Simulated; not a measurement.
**H₃O₃SV: a spread of methods and bases**

How do the results and run time of H₃O₃SV respond when the settings are drawn wide?

Method: the settings change from run to run; program: unnamed code, Gaussian basis.

## 1. The molecule

The geometry comes from an earlier relaxation with PBE0-D4 in a triple-zeta def2 set; it is a stationary point, not always the lowest conformer.

8 atoms, charge 0, spin multiplicity 1.

Atoms are counted from 1 here; the program's logs count them from 0.

Bond lengths: O1–V2 1.753 Å, O1–H6 0.961 Å, V2–O3 1.753 Å, V2–O4 1.763 Å, V2–S5 2.001 Å, O3–H7 0.961 Å, O4–H8 0.964 Å. Angles: V2–O1–H6 123.2°, O1–V2–O3 107.6°, O1–V2–O4 109.7°, O1–V2–S5 111.1°, O3–V2–O4 109.7°, O3–V2–S5 111.1°, O4–V2–S5 107.7°, V2–O3–H7 123.2°, V2–O4–H8 116.9°.

## 2. B2GP-PLYP/6-31G

Set apart from the defaults: atoms shaken by 0.03 Å.

in.yaml

```yaml
crystal:
  periodic: [false, false, false]
  atoms:
    - {symbol: O, position_ang: [-1.063150, 1.051317, 0.718798]}
    - {symbol: V, position_ang: [0.059526, 0.065639, -0.176184]}
    - {symbol: O, position_ang: [1.359082, -0.366437, 0.890818]}
    - {symbol: O, position_ang: [-0.801050, -1.441216, -0.632739]}
    - {symbol: S, position_ang: [0.639806, 1.006443, -1.829507]}
    - {symbol: H, position_ang: [-1.471617, 1.875507, 0.467978]}
    - {symbol: H, position_ang: [2.327548, -0.243493, 0.618616]}
    - {symbol: H, position_ang: [-1.129520, -2.094783, -0.020926]}
basis:
  gaussian: {orbitals: 6-31G}
hamiltonian: {xc: {name: B2GP-PLYP}}
output: {forces: true}
```

The run is started by

```
$ dft run in.yaml --threads 2 --pin off --events-out ev --progress --plain --max-ram 20480MiB --backend cpu
```

What it wrote, cut to the lines that bear on the results:

```text
Functional definition: B2GP-PLYP
  name "B2GP-PLYP"
  cite "Karton, Tarnopolsky, Lamère, Schatz & Martin, J. Phys. Chem. A 112, 12868 (2008) doi:10.1021/jp801805p"
  cite "Becke, Phys. Rev. A 38, 3098 (1988) doi:10.1103/PhysRevA.38.3098"
  cite "Lee, Yang & Parr, Phys. Rev. B 37, 785 (1988) doi:10.1103/PhysRevB.37.785"
[...]
860 factors; integrals over basis functions are off by at most 4.1e-4 eV
[...]
mean field -42677.96621299 eV, -1568.3863301627 hartree, gradient 4.2e-6 eV, S^2 0.000000; 0 other end points of the search recorded, 0 dependent functions left out; unrestricted orbitals would lower it
13 core orbitals not correlated: weight in the atoms' cores, before any rotation towards them, 1.000 or more for the frozen orbitals, at most 0.000 for the correlated occupied ones
reference -42677.96636142 eV, -1568.3863356176 hartree; 20, 20 occupied and 42, 42 virtual orbitals, 860 factors
second order -30.72451081 eV of doubles, -0.00000000 eV of singles
[...]
Total energy: -42689.02718531 eV, -1568.7928133983 hartree
Atom 0 at    -1.063150     1.051317     0.718798 Å, force    -0.552469     0.574171     0.797204 eV/Å
Atom 1 at     0.059526     0.065639    -0.176184 Å, force    -2.058277    -2.247824     1.196496 eV/Å
Atom 2 at     1.359082    -0.366437     0.890818 Å, force     3.609650     0.092500     0.300579 eV/Å
Atom 3 at    -0.801050    -1.441216    -0.632739 Å, force     0.257264     0.327425    -1.100672 eV/Å
Atom 4 at     0.639806     1.006443    -1.829507 Å, force     1.082605     1.499695    -2.734334 eV/Å
Atom 5 at    -1.471617     1.875507     0.467978 Å, force    -0.614155     0.864977     0.033737 eV/Å
Atom 6 at     2.327548    -0.243493     0.618616 Å, force    -1.332658    -0.401132     0.845058 eV/Å
Atom 7 at    -1.129520    -2.094783    -0.020926 Å, force    -0.391960    -0.709810     0.661933 eV/Å
Dipole moment:     0.120544     0.147815     0.157656 e Å
```

It took 8 s on 2 threads, shared host.

Largest force 3.623 eV/Å, dipole 1.19 D.

## 3. revPBE0/def2-TZVP

This run has charge -1, multiplicity 2, restricted open-shell orbitals, atoms shaken by 0.03 Å, a grid of angular degree 11, D3(BJ) with three-body dispersion, high accuracy.

in.yaml

```yaml
crystal:
  periodic: [false, false, false]
  atoms:
    - {symbol: O, position_ang: [-1.062414, 1.006925, 0.757767]}
    - {symbol: V, position_ang: [0.048588, 0.066427, -0.168614]}
    - {symbol: O, position_ang: [1.346058, -0.339545, 0.931701]}
    - {symbol: O, position_ang: [-0.812503, -1.401618, -0.697546]}
    - {symbol: S, position_ang: [0.624910, 1.019816, -1.791886]}
    - {symbol: H, position_ang: [-1.436281, 1.835265, 0.405008]}
    - {symbol: H, position_ang: [2.317739, -0.225381, 0.601434]}
    - {symbol: H, position_ang: [-1.097971, -1.997180, -0.044184]}
basis:
  gaussian: {orbitals: def2-TZVP, final_grid: {core_spheres: 5, valence_spheres: 4, degree: 11}}
total_charge: -1
magnetization: {spin_polarized: false, initial_magnetization: 1}
hamiltonian: {xc: {name: revPBE0}, dispersion: d3bjatm}
accuracy: high
output: {forces: true}
```

Launched as before.

What it wrote, cut to the lines that bear on the results:

```text
Functional definition: revPBE0
  name "revPBE0"
  cite "Zhang & Yang, Phys. Rev. Lett. 80, 890 (1998) doi:10.1103/PhysRevLett.80.890"
  cite "Adamo & Barone, J. Chem. Phys. 110, 6158 (1999) doi:10.1063/1.478522"
  cite "Perdew, Burke & Ernzerhof, Phys. Rev. Lett. 77, 3865 (1996) doi:10.1103/PhysRevLett.77.3865"
[...]
3468 factors; integrals over basis functions are off by at most 6.0e-9 eV
[...]
mean field -42712.78309957 eV, -1569.6658271451 hartree, gradient 5.0e-8 eV, S^2 0.750000; 6 other end points of the search recorded, 0 dependent functions left out
[...]
reference -42712.78310361 eV, -1569.6658272936 hartree; 34, 33 occupied and 159, 160 virtual orbitals, 3468 factors
Total energy: -42713.17451554 eV, -1569.6802114165 hartree
Atom 0 at    -1.062414     1.006925     0.757767 Å, force    -2.308375     2.576923     1.706620 eV/Å
Atom 1 at     0.048588     0.066427    -0.168614 Å, force    -0.903176    -2.114266     0.192058 eV/Å
Atom 2 at     1.346058    -0.339545     0.931701 Å, force     5.296630    -0.082225     0.781511 eV/Å
Atom 3 at    -0.812503    -1.401618    -0.697546 Å, force    -0.254365    -0.077148    -1.700683 eV/Å
Atom 4 at     0.624910     1.019816    -1.791886 Å, force     1.492320     2.245335    -3.317393 eV/Å
Atom 5 at    -1.436281     1.835265     0.405008 Å, force     0.196039    -0.843175     0.054916 eV/Å
Atom 6 at     2.317739    -0.225381     0.601434 Å, force    -2.971963    -0.521214     0.932769 eV/Å
Atom 7 at    -1.097971    -1.997180    -0.044184 Å, force    -0.547110    -1.184230     1.350202 eV/Å
Dipole moment:    -0.103441    -0.171691     0.523584 e Å
```

Wall time 45 s (2 threads, shared host); peak memory 1.3 GiB.

Largest force 5.355 eV/Å.

## 4. wPBEh/6-31G

Options: high accuracy.

in.yaml

```yaml
crystal:
  periodic: [false, false, false]
  atoms:
    - {symbol: O, position_ang: [-1.058358, 1.040274, 0.746631]}
    - {symbol: V, position_ang: [0.051179, 0.047530, -0.179312]}
    - {symbol: O, position_ang: [1.396558, -0.361701, 0.867823]}
    - {symbol: O, position_ang: [-0.764169, -1.425475, -0.702467]}
    - {symbol: S, position_ang: [0.681409, 1.009544, -1.816804]}
    - {symbol: H, position_ang: [-1.407507, 1.876710, 0.427857]}
    - {symbol: H, position_ang: [2.315768, -0.249952, 0.611480]}
    - {symbol: H, position_ang: [-1.122781, -1.994031, -0.011008]}
basis:
  gaussian: {orbitals: 6-31G}
hamiltonian: {xc: {name: wPBEh}}
accuracy: high
output: {forces: true}
```

Same command.

What it wrote, cut to the lines that bear on the results:

```text
Functional definition: wPBEh
  name "wPBEh"
  cite "Heyd, Scuseria & Ernzerhof, J. Chem. Phys. 118, 8207 (2003) doi:10.1063/1.1564060"
  cite "Krukau, Vydrov, Izmaylov & Scuseria, J. Chem. Phys. 125, 224106 (2006) doi:10.1063/1.2404663"
  cite "Heyd & Scuseria, J. Chem. Phys. 120, 7274 (2004) doi:10.1063/1.1668634"
  cite "Ernzerhof & Perdew, J. Chem. Phys. 109, 3313 (1998) doi:10.1063/1.476928"
  cite "Perdew, Burke & Ernzerhof, Phys. Rev. Lett. 77, 3865 (1996) doi:10.1103/PhysRevLett.77.3865"
  parent pbe
[...]
1815 factors; integrals over basis functions are off by at most 4.9e-9 eV
107 factors; integrals over basis functions are off by at most 1.2e-9 eV
[...]
mean field -42697.69086302 eV, -1569.1111976816 hartree, gradient 8.4e-8 eV, S^2 0.000000; 0 other end points of the search recorded, 0 dependent functions left out
[...]
reference -42697.69086930 eV, -1569.1111979123 hartree; 33, 33 occupied and 42, 42 virtual orbitals, 1815 factors
Total energy: -42697.69086930 eV, -1569.1111979123 hartree
Atom 0 at    -1.058358     1.040274     0.746631 Å, force     0.186213    -0.228629    -0.106906 eV/Å
Atom 1 at     0.051179     0.047530    -0.179312 Å, force    -0.346985    -0.548280     0.683557 eV/Å
Atom 2 at     1.396558    -0.361701     0.867823 Å, force    -0.282790     0.039124    -0.130119 eV/Å
Atom 3 at    -0.764169    -1.425475    -0.702467 Å, force     0.165531     0.273681    -0.187401 eV/Å
Atom 4 at     0.681409     1.009544    -1.816804 Å, force     0.336067     0.519803    -0.793819 eV/Å
Atom 5 at    -1.407507     1.876710     0.427857 Å, force    -0.433575     0.582522     0.101504 eV/Å
Atom 6 at     2.315768    -0.249952     0.611480 Å, force     0.712469    -0.071948     0.158029 eV/Å
Atom 7 at    -1.122781    -1.994031    -0.011008 Å, force    -0.336930    -0.566273     0.275156 eV/Å
Dipole moment:     0.002948     0.031704     0.309943 e Å
```

Wall time 12 s (2 threads, shared host).

Largest force 1.007 eV/Å, dipole 1.50 D.

## 5. PBE0-DH/def2-TZVPP

This run has charge -1, multiplicity 2, a point charge of -1.00 e beside it, high accuracy, the search for lower states set to off.

in.yaml, as its differences from that of step 4:

```diff
@@ -12,5 +12,8 @@
 basis:
-  gaussian: {orbitals: 6-31G}
-hamiltonian: {xc: {name: wPBEh}}
+  gaussian: {orbitals: def2-TZVPP, point_charges: [{charge: -1.00, position_ang: [4.857, -0.326, 0.504]}]}
+total_charge: -1
+magnetization: {spin_polarized: true, initial_magnetization: 1}
+hamiltonian: {xc: {name: PBE0-DH}}
 accuracy: high
+scf: {lower_state_search: off}
 output: {forces: true}
```

Launched as before.

What it wrote, cut to the lines that bear on the results:

```text
Functional definition: PBE0-DH
  name "PBE0-DH"
  cite "Brémond & Adamo, J. Chem. Phys. 135, 024106 (2011) doi:10.1063/1.3604569"
  cite "Perdew, Burke & Ernzerhof, Phys. Rev. Lett. 77, 3865 (1996) doi:10.1103/PhysRevLett.77.3865"
[...]
4206 factors; integrals over basis functions are off by at most 5.4e-8 eV
[...]
mean field -42695.53424882 eV, -1569.0319435718 hartree, gradient 3.2e-8 eV, S^2 0.763863; 0 other end points of the search recorded, 0 dependent functions left out
13 core orbitals not correlated: weight in the atoms' cores, before any rotation towards them, 1.000 or more for the frozen orbitals, at most 0.000 for the correlated occupied ones
reference -42695.53425120 eV, -1569.0319436591 hartree; 21, 20 occupied and 207, 208 virtual orbitals, 4206 factors
second order -50.08348934 eV of doubles, -0.00000000 eV of singles
[...]
Total energy: -42701.79468737 eV, -1569.2620104448 hartree
Atom 0 at    -1.058358     1.040274     0.746631 Å, force    -2.083167     2.145658     1.422505 eV/Å
Atom 1 at     0.051179     0.047530    -0.179312 Å, force     0.842289    -0.852421     0.695807 eV/Å
Atom 2 at     1.396558    -0.361701     0.867823 Å, force     1.041446    -0.186083     0.860907 eV/Å
Atom 3 at    -0.764169    -1.425475    -0.702467 Å, force    -1.389121    -2.250635    -0.305122 eV/Å
Atom 4 at     0.681409     1.009544    -1.816804 Å, force     0.785359     1.747010    -2.516325 eV/Å
Atom 5 at    -1.407507     1.876710     0.427857 Å, force     0.210931    -0.659087    -0.006855 eV/Å
Atom 6 at     2.315768    -0.249952     0.611480 Å, force     0.327991    -0.254059    -0.020936 eV/Å
Atom 7 at    -1.122781    -1.994031    -0.011008 Å, force     0.258044     0.353268    -0.243605 eV/Å
Dipole moment:     0.275052    -0.243949     0.639465 e Å
Checks for a lower state left out: starts, cluster_reference, orbital_swaps, neighbouring_geometries, increment
```

Run time: 5.3 min. Hardware: 2 threads, shared host; peak memory 2.4 GiB.

Largest force 3.312 eV/Å, ⟨S²⟩ 0.764.

(Continued in part 2 of 2.)
